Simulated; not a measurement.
**BN: a line through a two-coordinate scan**

Aim: follow the energy of BN (P4_2/mnm, No. 136; 8 atoms in the cell) along one coordinate, engineering shear strain xz, with the other held at normal strain along z = −5.50 %.

Program: an electronic-structure code. Level of theory: DFT PBE, scalar-relativistic, plane waves, PAW. These are calculated values, not measurements.

14 further runs of the same task are left out: 14 set aside as unsound or not needed. Runs told in other sessions of the task aren't counted.

### Step 1. Starting point

Symmetry: P4_2/mnm, No. 136, tetragonal system. The conventional cell has a = 4.423 Å, b = 4.423 Å, c = 2.549 Å, α = 90.00°, β = 90.00°, γ = 90.00°. B (site symmetry m2m) is surrounded by 4 N at 1.54 to 1.60 Å. N (site symmetry m2m) has 4 B at 1.54 to 1.60 Å in its first shell of neighbours.

Structure file:

```cif
data_structure
_symmetry_space_group_name_H-M 'P 1'
_symmetry_Int_Tables_number 1
_cell_length_a 4.4227
_cell_length_b 4.4227
_cell_length_c 2.5492
_cell_angle_alpha 90.000
_cell_angle_beta 90.000
_cell_angle_gamma 90.000
_cell_volume 49.86
loop_
_atom_site_label
_atom_site_type_symbol
_atom_site_fract_x
_atom_site_fract_y
_atom_site_fract_z
_atom_site_occupancy
B1 B 0.17428 0.82572 0.50000 1
B2 B 0.32572 0.32572 0.00000 1
B3 B 0.67428 0.67428 0.00000 1
B4 B 0.82572 0.17428 0.50000 1
N1 N 0.81261 0.81261 0.50000 1
N2 N 0.31261 0.68739 0.00000 1
N3 N 0.68739 0.31261 0.00000 1
N4 N 0.18739 0.18739 0.50000 1
```

It goes back to an entry of the Materials Project, which need not be the stable form.

This cell was relaxed beforehand with the same method: volume 6.23 Å³/atom, gap on the mesh 4.82 eV.

### Step 2. Plan of the line

The energy is mapped over two homogeneous strains (x along [1 0 0], y along [0 1 0], z along [0 0 1] of the conventional cell).

- engineering shear strain xz: 9 values from −14.0 to 14.0 %
- normal strain along z: 9 values from −11.00 to 11.00 %

Nothing else is relaxed (fractional coordinates fixed). Energies count from the relaxed crystal. Points are written as (first, second).

### Step 3. Point (−14.0 %, −5.50 %)

Contents of input.yaml:

```yaml
crystal:
  lattice:
    - [4.4226829661, 0.0, -0.3095878076]
    - [0.0, 4.4226829661, 0.0]
    - [-0.1784435456, 0.0, 2.4089878662]
  atoms:
    - { symbol: B, position: [0.1742811368, 0.8257188632, 0.5] }
    - { symbol: B, position: [0.3257188632, 0.3257188632, 0.0] }
    - { symbol: B, position: [0.6742811368, 0.6742811368, 0.0] }
    - { symbol: B, position: [0.8257188632, 0.1742811368, 0.5] }
    - { symbol: "N", position: [0.8126115048, 0.8126115048, 0.5] }
    - { symbol: "N", position: [0.3126115048, 0.6873884952, 0.0] }
    - { symbol: "N", position: [0.6873884952, 0.3126115048, 0.0] }
    - { symbol: "N", position: [0.1873884952, 0.1873884952, 0.5] }
basis:
  ecutwfc: 520.0
kpoints:
  mp_grid: { grid: [6, 6, 10] }
hamiltonian:
  xc: pbe
  pseudopotentials: { kind: paw, paw: { folder: soft_1 } }
scf:
  occupations: { method: gaussian, width: 0.05 }
output:
  forces: true
  stress: true
  eigenvalues: true
```

Command:

```bash
> dft run input.yaml --threads 2 --pin off --max-ram 4096MiB --backend cpu --events-out ev --progress --plain --runs-dir out
```

What it wrote, cut to the lines that bear on the results:

```text
Warning: RAYON_NUM_THREADS=2 ignored (pool sized by the plan → 2); use --threads N
[...]
Pseudopotentials: kind: paw
Pseudopotential: B, paw, valence charge 3, recommended cutoff 420 eV (normal), <dir>
Pseudopotential: N, paw, valence charge 5, recommended cutoff 420 eV (normal), <dir>
Functional definition: PBE
[...]
Crystal: 8 atoms, lattice volume = 46.876 Å³
Basis set: ecut = 520 eV, 1267 PW (Γ), exchange–correlation on 72×72×36 points (8 copies of the dense FFT grid, shifted against one another)
Bands: 24, of which v1, the nominal top of the filled ones, is band 16 counted from 1 (15 counted from 0)
Symmetry: 4 space group operations
Space group: P21/c (ITA 14), of the structure as read, at distance tolerance 3.6e-5 Å
k-points: 128 of 360
[...]
SCF iter   1: F=—  HF=-2170.214598 eV  |F-HF|=—  |Δ(HF+E_count)|=         —  Δρ=1.64e-1  dr2=1.05e1  ethr=3.10e-3  ⟨swp⟩=6.4  Hψ=14526  notcnv=0  defer=3
[...]
SCF iter   7: F=-2166.596650 eV  HF=-2166.596650 eV  |F-HF|=6.42e-9  |Δ(HF+E_count)|=   2.33e-7  Δρ=9.91e-6  dr2=1.83e-8  ethr=3.13e-10  ⟨swp⟩=9.7  Hψ=15333  notcnv=0
[...]
SCF converged after 7 iterations
Free energy (F): -2166.596650 eV
[...]
E sigma→0 (E₀):  -2166.596650 eV
Fermi energy:    13.853277 eV
[...]
--- Forces (eV/Å), atoms counted from 1 ---
  atom   1  B     -0.45322412     0.59845924    -1.27334252
  atom   2  B      0.45322412     0.59845924     1.27334252
  atom   3  B     -0.45322412    -0.59845924    -1.27334252
  atom   4  B      0.45322412    -0.59845924     1.27334252
  atom   5  N      0.60583669     0.93505908     1.68043511
  atom   6  N      0.60583669    -0.93505908     1.68043511
  atom   7  N     -0.60583669     0.93505908    -1.68043511
  atom   8  N     -0.60583669    -0.93505908    -1.68043511
[...]
--- Stress (GPa, compression-positive) ---
       14.289793       0.000000      53.983239
        0.000000       9.400557       0.000000
       53.983244       0.000000      70.399692
  P = ⅓ Tr σ = 31.3633 GPa (313.633 kbar)
--- Band table (eV; the first three rows and the last of 128) ---
  k-point 0: bands = ["-9.3486", "-5.4434", "-5.3120", "-4.8401", "0.7291", "1.6119", "3.5991", "3.6659", "5.5325", "7.1123", "8.9964", "9.5617", "10.8487", "11.2075", "11.5380", "11.5986", "18.7991", "19.1621", "19.5268", "19.8183", "20.1242", "20.5272", "21.4175"]
[...]
```

It took 11 s on 2 threads of Arm Neoverse N1, shared host; peak memory 0.41 GiB.

Energy on the map's scale: 216 meV/atom.

### Step 4. Point (−10.5 %, −5.50 %)

input.yaml: that of step 3 with these lines changed.

```diff
@@ -2,5 +2,5 @@
   lattice:
-    - [4.4226829661, 0.0, -0.3095878076]
+    - [4.4226829661, 0.0, -0.2321908557]
     - [0.0, 4.4226829661, 0.0]
-    - [-0.1784435456, 0.0, 2.4089878662]
+    - [-0.1338326592, 0.0, 2.4089878662]
   atoms:
@@ -27 +27,5 @@
   eigenvalues: true
+  write_density: true
+  write_potential: true
+  elf: true
+  volumetric_format: npy
```

Command:

```bash
> dft run input.yaml --threads 2 --pin off --max-ram 4096MiB --backend cpu --events-out ev --progress --plain --runs-dir out
```

What it wrote:

```text
Warning: RAYON_NUM_THREADS=2 ignored (pool sized by the plan → 2); use --threads N
Engine: dft, aarch64-unknown-linux-gnu
[... 4 set-up lines as earlier in the session ...]
  parameter kappa = 0.804
  parameter beta = 0.06672455060314922
  exchange = pbe_x(kappa = kappa, mu = beta*pi^2/3)
  correlation = pbe_c(beta = beta)
Crystal: 8 atoms, lattice volume = 46.983 Å³
Basis set: ecut = 520 eV, 1267 PW (Γ), exchange–correlation on 72×72×36 points (8 copies of the dense FFT grid, shifted against one another)
Bands: 24, of which v1, the nominal top of the filled ones, is band 16 counted from 1 (15 counted from 0)
[... 2 set-up lines as earlier in the session ...]
k-points: 128 of 360
Non-local potential: B, projectors of the file, l = 0: 2, l = 1: 2, l = 2: 1
Non-local potential: N, projectors of the file, l = 0: 2, l = 1: 2, l = 2: 1
PAW form: soft (Blöchl's): semilocal exchange-correlation on the pseudo side does not see the compensation charge
PAW one-centre angular grid: B, 110 points (default); XC on 64 Gauss nodes
PAW one-centre angular grid: N, 110 points (default); XC on 64 Gauss nodes
Initial density: superposition of atomic densities (chi_scale 0.1, normalization cell, long waves kept (reshape's long-wave potential 0.00 eV rms))
Initial wavefunctions: pseudopotential atomic-orbital guess
Functional: x = pbe(κ = 0.804, μ = 0.2195149727645171), c = pbe(β = 0.06672455060314922)
SCF iter   1: F=—  HF=-2170.646898 eV  |F-HF|=—  |Δ(HF+E_count)|=         —  Δρ=1.62e-1  dr2=1.02e1  ethr=3.10e-3  ⟨swp⟩=6.2  Hψ=14475  notcnv=0
preconditioner: auto → none  [insulator: Δε(μ)=5.994 eV  Ē_g=18.214 eV  σ=0.050 eV  W_gap=1.00  n_scr=8 (ndim 8)  ℏωp=30.6 eV  f_vac=0.000  D(μ)=0.00/eV (n_scr^D=0)  ε∞_Penn≈3.8]
SCF iter   2: F=—  HF=-2167.384811 eV  |F-HF|=—  |Δ(HF+E_count)|=    3.26e0  Δρ=6.63e-2  dr2=1.12e0  ethr=3.10e-3  ⟨swp⟩=3.0  Hψ=7592  notcnv=0  defer=295
SCF iter   3: F=—  HF=-2167.136915 eV  |F-HF|=—  |Δ(HF+E_count)|=   2.48e-1  Δρ=2.36e-2  dr2=1.52e-1  ethr=3.10e-3  ⟨swp⟩=2.2  Hψ=5334  notcnv=0  defer=289
SCF iter   4: F=—  HF=-2167.124503 eV  |F-HF|=—  |Δ(HF+E_count)|=   1.24e-2  Δρ=3.25e-3  dr2=1.92e-3  ethr=4.74e-4  ⟨swp⟩=3.0  Hψ=5566  notcnv=0  defer=289
SCF iter   5: F=—  HF=-2167.125170 eV  |F-HF|=—  |Δ(HF+E_count)|=   6.67e-4  Δρ=4.14e-4  dr2=4.02e-5  ethr=5.99e-6  ⟨swp⟩=2.6  Hψ=4967  notcnv=0  defer=289
SCF iter   6: F=—  HF=-2167.125237 eV  |F-HF|=—  |Δ(HF+E_count)|=   6.70e-5  Δρ=3.51e-5  dr2=2.30e-7  ethr=1.26e-7  ⟨swp⟩=2.1  Hψ=4772  notcnv=0  defer=289
SCF iter   7: F=-2167.125238 eV  HF=-2167.125238 eV  |F-HF|=1.28e-10  |Δ(HF+E_count)|=   2.37e-7  Δρ=9.40e-6  dr2=1.92e-8  ethr=3.13e-10  ⟨swp⟩=14.8  Hψ=23626  notcnv=0
SCF 1 converged in 7 iterations: F = -2167.125238 eV  dr2 = 1.92e-8
SCF converged after 7 iterations
Free energy (F): -2167.125238 eV
Harris-Foulkes:  -2167.125238 eV  (|F-HF|=1.28e-10)
Internal energy: -2167.125238 eV  (E = F + TS)
E sigma→0 (E₀):  -2167.125238 eV
Fermi energy:    13.747414 eV
--- Per-component energies (eV) ---
  E_band       = 101.739272
  E_kinetic    = 746.670707
  E_local      = -696.925516  (includes V_loc(G=0)·N_el)
  E_nonlocal   = 170.858445
  E_hartree    = 220.399068
  E_xc         = -375.358781
  E_vxc        = -464.276255  (∫ρ·V_xc dr)
  E_paw        = -828.311092  (= ΣΔE_a)
  E_vpaw       = -95.383815  (= ΣTr[D̂ρ^β])
  E_aug_tail   = -0.000140  (compensation charges beyond the density's cutoff)
  E_ewald      = -1404.457929
  E_smearing   = -0.000000  (= −TS)
  E_closure    = -0.000000  (closes the sum)
  Σ components = -2167.125238   (vs F -2167.125238, Δ=0.00e0)
--- Forces (eV/Å), atoms counted from 1 ---
  atom   1  B     -0.35591630     0.43523493    -0.94022514
  atom   2  B      0.35591630     0.43523493     0.94022514
  atom   3  B     -0.35591630    -0.43523493    -0.94022514
  atom   4  B      0.35591630    -0.43523493     0.94022514
  atom   5  N      0.50944739     0.69077525     1.24554129
  atom   6  N      0.50944739    -0.69077525     1.24554129
  atom   7  N     -0.50944739     0.69077525    -1.24554129
  atom   8  N     -0.50944739    -0.69077525    -1.24554129
  max |Σ_I F_I| component: 2.22e-16 eV/Å
--- Stress (GPa, compression-positive) ---
       10.543067      -0.000000      40.653999
       -0.000000       7.825618      -0.000000
       40.654002      -0.000000      67.724376
  P = ⅓ Tr σ = 28.6977 GPa (286.977 kbar)
--- Band table (eV; the first three rows and the last of 128) ---
  k-point 0: bands = ["-9.3599", "-5.4444", "-5.3706", "-4.8885", "0.6966", "1.5966", "3.5738", "3.6112", "5.4478", "7.0492", "9.1336", "9.4677", "10.9050", "11.1438", "11.3807", "11.4304", "19.0969", "19.1443", "19.4909", "19.8795", "20.0587", "20.3988", "21.3637", "23.4830"]
  k-point 1: bands = ["-9.1788", "-5.2975", "-5.2487", "-4.7437", "0.7748", "1.8128", "3.7496", "3.7609", "5.3877", "6.2738", "8.3850", "8.7121", "10.2691", "10.9937", "11.1763", "11.2887", "18.0165", "19.3440", "19.4465", "20.1988", "20.9494", "21.4964", "21.9795", "24.0552"]
  k-point 2: bands = ["-8.6425", "-4.8991", "-4.8741", "-4.3638", "0.9582", "2.4520", "4.1839", "4.2576", "4.6682", "5.0818", "6.7637", "7.0185", "8.7162", "10.5005", "10.6170", "10.8340", "16.6740", "19.8178", "19.8327", "20.5813", "21.6814", "23.1977", "23.7759", "24.2674"]
  k-point 127: bands = ["-4.9753", "-4.9753", "-3.5438", "-3.5438", "0.5756", "0.5756", "1.9456", "1.9456", "5.3317", "5.3317", "7.3279", "7.3279", "8.0129", "8.0129", "9.1974", "9.1974", "16.9200", "16.9200", "18.5168", "18.5168", "19.7645", "19.7645", "21.9992", "21.9992"]
```

Wall time 15 s (2 threads of Arm Neoverse N1, shared host); peak memory 0.42 GiB.

Density in a lattice plane of the grid's cell (edges 4.43 and 4.42 Å, at 0.000 of the third edge), which holds B and N.

Ten even steps from ' ' (0.07 e/Å³) to '@' (3.51 e/Å³):
```
                                                
            ......                              
        ....::::::::....          ....          
      ..::--++****==--::..................      
      ..--++%%@@@@%%**==::::..............      
      ..--##@@@@@@@@##++--::::............      
      ..--**@@@@@@@@##==--::....  ......        
      ..::==##%%%%##++--::..............        
        ..::==++++==--::......::::::::..        
        ....::----::::......::::----::....      
          ..::::::::......::--==++++==::..      
          ..............::--++##%%%%##==::..    
          ......  ....::--==##@@@@@@@@**--..    
        ............::::--++##@@@@@@@@##--..    
        ..............::::==**%%@@@@%%++--..    
        ..................::--==****++--::..    
            ....          ....::::::::....      
                                ......          
                                                
                                                
```
Columns run along the first of these edges and rows up along the second, over one cell in 24 and 20 even steps from the bottom left corner. Atoms in the plane (fractional): B at (0.33, 0.33), B at (0.67, 0.67), N at (0.31, 0.69), N at (0.69, 0.31).

ELF in the same plane.

Values, 12 rows by 12 columns:
```
0.03 0.06 0.17 0.28 0.31 0.26 0.14 0.09 0.11 0.12 0.08 0.04
0.04 0.17 0.56 0.71 0.69 0.71 0.58 0.30 0.25 0.31 0.21 0.09
0.05 0.28 0.71 0.53 0.35 0.78 0.86 0.41 0.07 0.23 0.31 0.12
0.04 0.31 0.69 0.35 0.12 0.72 0.88 0.36 0.00 0.07 0.24 0.11
0.03 0.26 0.71 0.78 0.72 0.74 0.55 0.34 0.36 0.42 0.30 0.09
0.02 0.14 0.60 0.87 0.88 0.55 0.26 0.55 0.88 0.87 0.60 0.14
0.03 0.09 0.30 0.42 0.36 0.34 0.55 0.74 0.72 0.78 0.71 0.26
0.04 0.11 0.24 0.07 0.00 0.36 0.88 0.72 0.12 0.35 0.69 0.31
0.05 0.12 0.31 0.23 0.07 0.41 0.86 0.78 0.35 0.53 0.71 0.28
0.04 0.09 0.21 0.31 0.25 0.30 0.58 0.71 0.69 0.71 0.56 0.17
0.03 0.04 0.08 0.12 0.11 0.09 0.14 0.26 0.31 0.28 0.17 0.06
0.02 0.03 0.04 0.05 0.04 0.03 0.02 0.03 0.04 0.05 0.04 0.03
```
Columns run along the first of these edges and rows up along the second, over one cell in 12 and 12 even steps from the bottom left corner. Atoms in the plane (fractional): B at (0.33, 0.33), B at (0.67, 0.67), N at (0.31, 0.69), N at (0.69, 0.31).

Both are smooth fields of the valence electrons: close to the nuclei they are not physical.

Outside the cores ELF peaks at 0.93 on the B–N line, 0.7 Å from B; 0.92 on the N–B line, 0.7 Å from N.

Energy on the map's scale: 150 meV/atom.

### Step 5. Changed: mp_grid.grid [9, 9, 15], ecutwfc left out

input.yaml: that of step 4 with these lines changed.

```diff
@@ -14,6 +14,4 @@
     - { symbol: "N", position: [0.1873884952, 0.1873884952, 0.5] }
-basis:
-  ecutwfc: 520.0
 kpoints:
-  mp_grid: { grid: [6, 6, 10] }
+  mp_grid: { grid: [9, 9, 15] }
 hamiltonian:
@@ -25,7 +23,3 @@
   forces: true
+  eigenvalues: true
   stress: true
-  eigenvalues: true
-  write_density: true
-  write_potential: true
-  elf: true
-  volumetric_format: npy
```

Command:

```bash
> dft run input.yaml --threads 2 --pin off --max-ram 4096MiB --backend cpu --events-out ev --progress --plain --runs-dir out
```

What it wrote:

```text
Warning: RAYON_NUM_THREADS=2 ignored (pool sized by the plan → 2); use --threads N
[... 9 set-up lines as earlier in the session ...]
Crystal: 8 atoms, lattice volume = 46.983 Å³
Basis set: ecut = 420 eV, 913 PW (Γ), exchange–correlation on 60×60×36 points (8 copies of the dense FFT grid, shifted against one another)
Bands: 24, of which v1, the nominal top of the filled ones, is band 16 counted from 1 (15 counted from 0)
[... 2 set-up lines as earlier in the session ...]
k-points: 340 of 1215
[... 8 set-up lines as earlier in the session ...]
SCF iter   1: F=—  HF=-2170.632639 eV  |F-HF|=—  |Δ(HF+E_count)|=         —  Δρ=1.62e-1  dr2=1.02e1  ethr=3.10e-3  ⟨swp⟩=6.3  Hψ=38435  notcnv=0  defer=3
preconditioner: auto → none  [insulator: Δε(μ)=6.015 eV  Ē_g=18.212 eV  σ=0.050 eV  W_gap=1.00  n_scr=8 (ndim 8)  ℏωp=30.6 eV  f_vac=0.000  D(μ)=0.00/eV (n_scr^D=0)  ε∞_Penn≈3.8]
SCF iter   2: F=—  HF=-2167.372277 eV  |F-HF|=—  |Δ(HF+E_count)|=    3.26e0  Δρ=6.63e-2  dr2=1.12e0  ethr=3.10e-3  ⟨swp⟩=3.0  Hψ=20124  notcnv=0  defer=800
SCF iter   3: F=—  HF=-2167.124765 eV  |F-HF|=—  |Δ(HF+E_count)|=   2.48e-1  Δρ=2.36e-2  dr2=1.51e-1  ethr=3.10e-3  ⟨swp⟩=2.2  Hψ=14052  notcnv=0  defer=785
SCF iter   4: F=—  HF=-2167.112290 eV  |F-HF|=—  |Δ(HF+E_count)|=   1.25e-2  Δρ=3.25e-3  dr2=1.93e-3  ethr=4.73e-4  ⟨swp⟩=3.0  Hψ=14771  notcnv=0  defer=785
SCF iter   5: F=—  HF=-2167.112942 eV  |F-HF|=—  |Δ(HF+E_count)|=   6.52e-4  Δρ=4.17e-4  dr2=4.14e-5  ethr=6.02e-6  ⟨swp⟩=2.6  Hψ=13436  notcnv=0  defer=445
automatic band count: iteration 5 solves 23 bands in place of 24: the levels show a gap, and the empty bands left out lie too high to hold charge; the band table lists the bands solved (type scf.n_extra_bands for more)
SCF iter   6: F=—  HF=-2167.112932 eV  |F-HF|=—  |Δ(HF+E_count)|=   1.02e-5  Δρ=3.43e-5  dr2=2.28e-7  ethr=1.29e-7  ⟨swp⟩=2.0  Hψ=12244  notcnv=0  defer=445
SCF iter   7: F=-2167.112932 eV  HF=-2167.112932 eV  |F-HF|=1.89e-9  |Δ(HF+E_count)|=   2.27e-7  Δρ=9.28e-6  dr2=1.86e-8  ethr=3.13e-10  ⟨swp⟩=9.8  Hψ=40207  notcnv=0
SCF 1 converged in 7 iterations: F = -2167.112932 eV  dr2 = 1.86e-8
SCF converged after 7 iterations
Free energy (F): -2167.112932 eV
Harris-Foulkes:  -2167.112932 eV  (|F-HF|=1.89e-9)
Internal energy: -2167.112932 eV  (E = F + TS)
E sigma→0 (E₀):  -2167.112932 eV
Fermi energy:    13.759039 eV
--- Per-component energies (eV) ---
  E_band       = 101.731071
  E_kinetic    = 746.891840
  E_local      = -696.941028  (includes V_loc(G=0)·N_el)
  E_nonlocal   = 170.653796
  E_hartree    = 220.399333
  E_xc         = -375.417653
  E_vxc        = -464.355627  (∫ρ·V_xc dr)
  E_paw        = -828.245293  (= ΣΔE_a)
  E_vpaw       = -95.318282  (= ΣTr[D̂ρ^β])
  E_aug_tail   = 0.004004  (compensation charges beyond the density's cutoff)
  E_ewald      = -1404.457929
  E_smearing   = -0.000000  (= −TS)
  E_closure    = 0.000000  (closes the sum)
  Σ components = -2167.112932   (vs F -2167.112932, Δ=0.00e0)
--- Forces (eV/Å), atoms counted from 1 ---
  atom   1  B     -0.35541824     0.43472352    -0.93995229
  atom   2  B      0.35541824     0.43472352     0.93995229
  atom   3  B     -0.35541824    -0.43472352    -0.93995229
  atom   4  B      0.35541824    -0.43472352     0.93995229
  atom   5  N      0.50950504     0.69071059     1.24515673
  atom   6  N      0.50950504    -0.69071059     1.24515673
  atom   7  N     -0.50950504     0.69071059    -1.24515673
  atom   8  N     -0.50950504    -0.69071059    -1.24515673
  max |Σ_I F_I| component: 2.22e-16 eV/Å
--- Stress (GPa, compression-positive) ---
       10.527792      -0.000000      40.651116
       -0.000000       7.821095      -0.000000
       40.651118      -0.000000      67.683501
  P = ⅓ Tr σ = 28.6775 GPa (286.775 kbar)
--- Band table (eV; the first three rows and the last of 340) ---
  k-point 0: bands = ["-9.3603", "-5.4449", "-5.3711", "-4.8888", "0.6961", "1.5966", "3.5735", "3.6109", "5.4478", "7.0490", "9.1334", "9.4675", "10.9046", "11.1432", "11.3806", "11.4302", "19.0965", "19.1438", "19.4904", "19.8795", "20.0582", "20.3985", "21.3629"]
  k-point 1: bands = ["-9.2797", "-5.3793", "-5.3167", "-4.8234", "0.7317", "1.6929", "3.6519", "3.6778", "5.4236", "6.6843", "8.7820", "9.1141", "10.6198", "11.0786", "11.2814", "11.3672", "18.5078", "19.2365", "19.3716", "20.1206", "20.5989", "20.9115", "21.5973"]
  k-point 2: bands = ["-9.0391", "-5.1856", "-5.1558", "-4.6375", "0.8302", "1.9800", "3.8748", "3.8844", "5.3262", "5.7682", "7.8899", "8.2061", "9.8114", "10.8688", "11.0329", "11.1765", "17.5248", "19.4802", "19.5551", "20.3032", "21.2113", "22.2180", "22.5401"]
  k-point 339: bands = ["-7.5094", "-7.2593", "-6.1068", "-5.8851", "3.1303", "3.5311", "5.0830", "5.8622", "6.1366", "6.8394", "7.9245", "8.1510", "8.3537", "8.6270", "9.0255", "9.0959", "18.5950", "18.8276", "21.1084", "21.1985", "21.9124", "21.9368", "23.3390"]
```

Wall time 21 s (2 threads of Arm Neoverse N1, shared host); peak memory 0.53 GiB.

```tsv
run	ending	energy change	pressure (GPa)	gap (eV)	force (eV/Å)	cycles	time
step 4	converged	0	28.7	4.63	1.51	7	15 s
variant	converged	+1.5 meV/atom	28.7	4.66	1.51	7	21 s
```

Changing the k-point mesh and cutoff moves the energy by +1.5 meV/atom, and the gap on the mesh goes from 4.63 to 4.66 eV. More than one kind of setting changed, and this run alone doesn't tell their shares apart. A gap read on a mesh depends on which points the mesh holds, and a coarse mesh shifts the density too.

(Part 1 of 2 ends here.)
